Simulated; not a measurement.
# YbPd (Pm-3m): relaxation of the ions in Python

Where do the atoms of YbPd (Pm-3m) settle in the given cell? The task is a relaxation of the ions, for YbPd (Pm-3m).

All numbers are computed with an electronic-structure code through its Python package. Level of theory: DFT LDA, plane waves, PAW.

### 1 The structure

The structure is cubic, space group Pm-3m (No. 221). Conventional cell: a = 3.447 Å, b = 3.447 Å, c = 3.447 Å, α = 90.00°, β = 90.00°, γ = 90.00°. Around Yb (site symmetry m-3m) lie 8 Pd at 2.99 Å. Pd (site symmetry m-3m) has 8 Yb at 2.99 Å as nearest neighbours.

The script reads POSCAR:

```text
YbPd
1.0
   3.44700000    0.00000000    0.00000000
   0.00000000    3.44700000    0.00000000
   0.00000000    0.00000000    3.44700000
Yb Pd
1 1
Direct
   0.50000000    0.50000000    0.50000000
   0.00000000    0.00000000    0.00000000
```

### 2 Script

The input, run_relax.py:

```python
"""Geometry optimisation of YbPd from a disturbed start."""

import dft as az
from ase import Atoms
from ase.io import write
from ase.io import read
import numpy as np

params = {
    "xc": "lda",
    "mesh": (3, 3, 3),
    "occupations": "gaussian",
    "force_tol": 0.01,
}

atoms = read("POSCAR", format="vasp")
crystal = az.Crystal.from_ase(atoms)

job = (
    crystal.calculation()
    .mixing("msr1")
    .functional(params["xc"])
    .kpoints(mesh=params["mesh"])
    .occupations(params["occupations"])
    .relax(force_tolerance=params["force_tol"], max_steps=100, random_displacement=True, displacement_amplitude=0.05, displacement_seed=132)
)
steps = []


def collect(event):
    if event["event"] == "relax_step":
        steps.append(event["data"])


out = job.session().plan().execute(on_event=collect)
rep = out.report
print("step   energy (eV)     max comp. (eV/A)  SCF")
for s in steps:
    print(f"{s['step']:4d} {s['lagrangian_ev']:15.5f} {s['allowed_force_max_ev_ang']:12.4f} {s['n_scf']:5d}")

first, last = steps[0], steps[-1]
symbols = [site.symbol for site in out.lattice.sites]
print(f"energy gained {first['lagrangian_ev'] - last['lagrangian_ev']:.4f} eV in {len(steps) - 1} steps")

print("atom   start x y z (A)              end x y z (A)")
for symbol, a, b in zip(symbols, first["positions_ang"], last["positions_ang"]):
    print(f"{symbol:3s}", " ".join(f"{v:8.4f}" for v in a), "  ", " ".join(f"{v:8.4f}" for v in b))

relaxed = Atoms(symbols, positions=[site.position_ang for site in out.lattice.sites], cell=out.lattice.cell_ang, pbc=True)
write("relaxed.cif", relaxed, format="cif")

print("relaxed fractional positions")
for site in out.lattice.sites:
    print(f"  {site.symbol:2s}", " ".join(f"{v % 1:8.5f}" for v in np.round(site.position_frac, 5)))

moved = np.linalg.norm(np.array(last["positions_ang"]) - np.array(first["positions_ang"]), axis=1)
print("displacement by atom (A):", " ".join(f"{s}:{d:.3f}" for s, d in zip(symbols, moved)))

n_atoms = len(rep["lattice"]["sites"])
print("F =", round(rep["free_energy_ev"], 4), "eV for", n_atoms, "atoms")
print("E(sigma -> 0) =", round(rep["energy_sigma0_ev"], 4), "eV, TS =", round(rep["entropy_ts_ev"], 5), "eV")
print("closed by", rep["closed_by"], "after", rep["n_iterations"], "iterations")
```

### 3 The input behind the calls

The package turns the script's settings into the engine's input:

```yaml
crystal:
  lattice:
    - [3.447, 0.0, 0.0]
    - [0.0, 3.447, 0.0]
    - [0.0, 0.0, 3.447]
  atoms:
    - { symbol: Yb, position: [0.5, 0.5, 0.5] }
    - { symbol: Pd, position: [0.0, 0.0, 0.0] }
kpoints:
  mp_grid:
    grid: [3, 3, 3]
hamiltonian:
  xc: lda
scf:
  mixing:
    algorithm: msr1
  occupations:
    method: gaussian
relax:
  f_tol: 0.01
  max_steps: 100
  random_displacement:
    amplitude: 0.05
    seed: 132
```

### 4 Launch

Started as:

```console
python run_relax.py
```

Standard output:

```text
DeckWarning: basis.ecutwfc = 420 eV, auto-derived from the records' recommended cutoffs: set by Yb (normal level)
step   energy (eV)     max comp. (eV/A)  SCF
   1    -20407.01305       0.2300    20
   2    -20407.02521       0.0124     8
   3    -20407.02525       0.0000     6
energy gained 0.0122 eV in 2 steps
atom   start x y z (A)              end x y z (A)
Yb    1.7418   1.7371   1.7680      1.7297   1.7238   1.7218
Pd   -0.0060  -0.0131  -0.0479      0.0062   0.0003  -0.0017
relaxed fractional positions
  Yb  0.50179  0.50008  0.49951
  Pd  0.00179  0.00008  0.99951
displacement by atom (A): Yb:0.050 Pd:0.050
F = -20407.0253 eV for 2 atoms
E(sigma -> 0) = -20407.0253 eV, TS = 0.0 eV
closed by deck_thresholds after 6 iterations
```

(Warnings from the package without file and line.)

It took 2.1 s on 1 thread of AMD EPYC 9R45 (Zen 5), shared host; peak memory 0.44 GiB.

File relaxed.cif afterwards:

```cif
data_image0
_chemical_formula_structural       YbPd
_chemical_formula_sum              "Yb1 Pd1"
_cell_length_a       3.447
_cell_length_b       3.447
_cell_length_c       3.447
_cell_angle_alpha    90.0
_cell_angle_beta     90.0
_cell_angle_gamma    90.0

_space_group_name_H-M_alt    "P 1"
_space_group_IT_number       1

loop_
  _space_group_symop_operation_xyz
  'x, y, z'

loop_
  _atom_site_type_symbol
  _atom_site_label
  _atom_site_symmetry_multiplicity
  _atom_site_fract_x
  _atom_site_fract_y
  _atom_site_fract_z
  _atom_site_occupancy
  Yb  Yb1       1.0  0.5017861492249229  0.5000761002750889  0.4995065558272223  1.0000
  Pd  Pd1       1.0  0.0017879548424987828  7.800378673056812e-05  0.9995106916340374  1.0000
```

Lines on the test bed's own set-up are left out of the output.

### 5 Size and end state of the run

The report of the run holds:

```tsv
item	value
SCF cycles in all	34
k-points solved	14
plane waves	799
bands	26
valence electrons	42
free energy (eV)	-20407.02525
Fermi level (eV)	17.200
lowest empty less highest filled level on the mesh, by band count (eV)	0.686
```

### 6 Path of the relaxation

Step by step:

```
step  E - E(step 1) (eV/cell)  largest force component (eV/Å)
   1                   0.0000                          0.2300
   2                  -0.0122                          0.0124
   3                  -0.0122                          0.0000
```

Step 1 is the start.

### 7 Results

```
                    quantity                                 value
                 free energy  -20407.0253 eV (-10203.5126 eV/atom)
     moves of the relaxation                                     2
               energy gained                          6.1 meV/atom
last largest force component                           0.0000 eV/Å
```

**Reading.** The relaxation took 2 moves; the largest shift is 0.050 Å. The script had first distorted the structure, so the gain undoes that, in part or whole. Within 0.02 Å the atoms end in space group Pm-3m, from P1 at the start. Reading the output:
- Semilocal functionals put the nearly full 4f shell of Yb too close to the Fermi level.
- Energy and stress may still move on a finer k-point mesh.
- Energies along a relaxation are free energies. A last row that repeats the one before re-solves the same geometry more tightly.
- The first row is the displaced cell, and groups found at tight tolerances show what the force threshold leaves of the kick.
